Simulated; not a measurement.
Debugging a formation energy from the elements of Sn2Pd2Au and its elements (the DFT code, driven from Python).

The script reads `sn2pd2au_sn2pd2au.vasp`:
```text
Sn2Pd2Au
1.0
   4.53628967    0.00000000    0.00000000
  -2.26814484    3.92854209    0.00000000
   0.00000000    0.00000000    5.69743000
Sn Pd Au
2 2 1
Direct
   0.66666667    0.33333333    0.26384500
   0.00000000    0.00000000    0.68745700
   0.66666667    0.33333333    0.77231600
   0.33333333    0.66666667    0.50779400
   0.33333333    0.66666667    0.01858800
```

The script reads `sn2pd2au_sn.xyz`:
```text
2
Lattice="0.0 3.2333428 3.2333428 3.2333428 0.0 3.2333428 3.2333428 3.2333428 0.0" Properties=species:S:1:pos:R:3 pbc="T T T"
Sn    0.00000000    0.00000000    0.00000000
Sn    1.61667140    1.61667140    1.61667140
```

`sn2pd2au_pd_cell.extxyz`
```text
1
Lattice="0.0 1.9465 1.9465 1.9465 0.0 1.9465 1.9465 1.9465 0.0" Properties=species:S:1:pos:R:3 pbc="T T T"
Pd    0.00000000    0.00000000    0.00000000
```

`sn2pd2au_au.vasp`
```text
Au
1.0
   0.00000000    2.03500000    2.03500000
   2.03500000    0.00000000    2.03500000
   2.03500000    2.03500000    0.00000000
Au
1
Direct
   0.00000000    0.00000000    0.00000000
```

`sn2pd2au.py`
```python
from collections import Counter
import warnings

import dft as az
from ase.io import read
import numpy as np

params = {
    "cutoff_ev": 550,
    "functional": "r2SCAN",
    "kspacing": 0.33,
}


def run_phase(name, crystal):
    calc = crystal.calculation()
    calc = calc.basis(params["cutoff_ev"])
    calc = calc.functional(params["functional"])
    calc = calc.kpoints(spacing=params["kspacing"])
    calc = calc.stress()
    calc = calc.relax(force_tolerance=0.01, max_steps=30, cell=True)
    return calc.run(threads=1)


def counts(outcome):
    return Counter(site.symbol for site in outcome.lattice.sites)

def formation_energy(outcome, mu):
    n = counts(outcome)
    return (outcome.report["energy_sigma0_ev"] - sum(k * mu[element] for element, k in n.items())) / sum(n.values())


def volume_per_atom(outcome):
    return abs(np.linalg.det(outcome.lattice.cell_ang)) / len(outcome.lattice.sites)

warnings.simplefilter("ignore")

phases = {}
atoms = read("sn2pd2au_sn2pd2au.vasp", format="vasp")
sn2pd2au = az.Crystal.from_ase(atoms)
phases["Sn2Pd2Au"] = sn2pd2au
sn = az.Crystal.from_extxyz("sn2pd2au_sn.xyz")
phases["Sn"] = sn
pd_cell = az.Crystal.from_extxyz("sn2pd2au_pd_cell.extxyz")
phases["Pd"] = pd_cell
atoms = read("sn2pd2au_au.vasp", format="vasp")
au = az.Crystal.from_ase(atoms)
phases["Au"] = au

done = {}
for name, crystal in phases.items():
    done[name] = run_phase(name, crystal)
    print(f"{name}: {done[name].report['energy_sigma0_ev']:.4f} eV, {len(done[name].lattice.sites)} atoms")

references = {"Sn": "Sn", "Pd": "Pd", "Au": "Au"}
mu = {element: done[name].report["energy_sigma0_ev"] / len(done[name].lattice.sites) for element, name in references.items()}

target = done["Sn2Pd2Au"]
heat = formation_energy(target, mu)
n = counts(target)
print("cell content:", dict(n), " volume", round(volume_per_atom(target), 3), "A^3/atom")
print("formation energy", round(heat, 4), "eV/atom,", round(heat * sum(n.values()), 4), "eV per cell")
print("bound against the elements" if heat < 0 else "unbound against the elements")
```

`python sn2pd2au.py` gives:
```text
Traceback (most recent call last):
  File "sn2pd2au.py", line 52, in <module>
    done[name] = run_phase(name, crystal)
                 ~~~~~~~~~^^^^^^^^^^^^^^^
  File "sn2pd2au.py", line 22, in run_phase
    return calc.run(threads=1)
           ~~~~~~~~^^^^^^^^^^^
  ...
dft.RefusalError: YAML parse error: `scf.occupations.method` is required: fixed only where the cell keeps a band gap throughout the run, explicit beside scf.occupations.values (under evaluate: without them), else a smearing such as fermi_dirac (scf.occupations.width is optional; its entry in the input reference gives the default)
```
(Library frames cut from the traceback.)

Why does it end like this?

The fault: the occupations aren't stated. The change:

```diff
--- before
+++ after
@@ -11,2 +11,4 @@
     "kspacing": 0.33,
+    "smearing": "cold",
+    "sigma": 0.1,
 }
@@ -19,2 +21,3 @@
     calc = calc.kpoints(spacing=params["kspacing"])
+    calc = calc.occupations(params["smearing"], width=params["sigma"])
     calc = calc.stress()
```

With that change:

```console
$ python sn2pd2au.py
Sn2Pd2Au: -39214.0922 eV, 5 atoms
Sn: -12077.2481 eV, 2 atoms
Pd: -6985.7396 eV, 1 atoms
Au: -13163.5353 eV, 1 atoms
cell content: {<Element.SN: 'Sn'>: 2, <Element.PD: 'Pd'>: 2, <Element.AU: 'Au'>: 1}  volume 19.505 A^3/atom
formation energy -0.3659 eV/atom, -1.8295 eV per cell
bound against the elements
```

Total energies depend on the potentials; only differences at equal settings carry meaning. No spin polarisation was allowed. For the metals among these phases the mesh is modest: differences between phases can be off by up to 40 meV an atom. Spin-orbit coupling, which matters for elements this heavy, is left out. The cells come from databases of deposited and of computed structures, and not all need be stable phases. The compound is the structure given, not necessarily its lowest; energies are at zero temperature, with no correction for gases. A semilocal functional's error on such energies is often 0.05 to 0.1 eV an atom, and 0.1 to 0.3 eV against gases such as O2 or F2. The whole script took 65 s on 1 thread of Intel(R) Xeon(R) 6975P-C (Granite Rapids), on a shared host, peak memory 0.79 GiB.
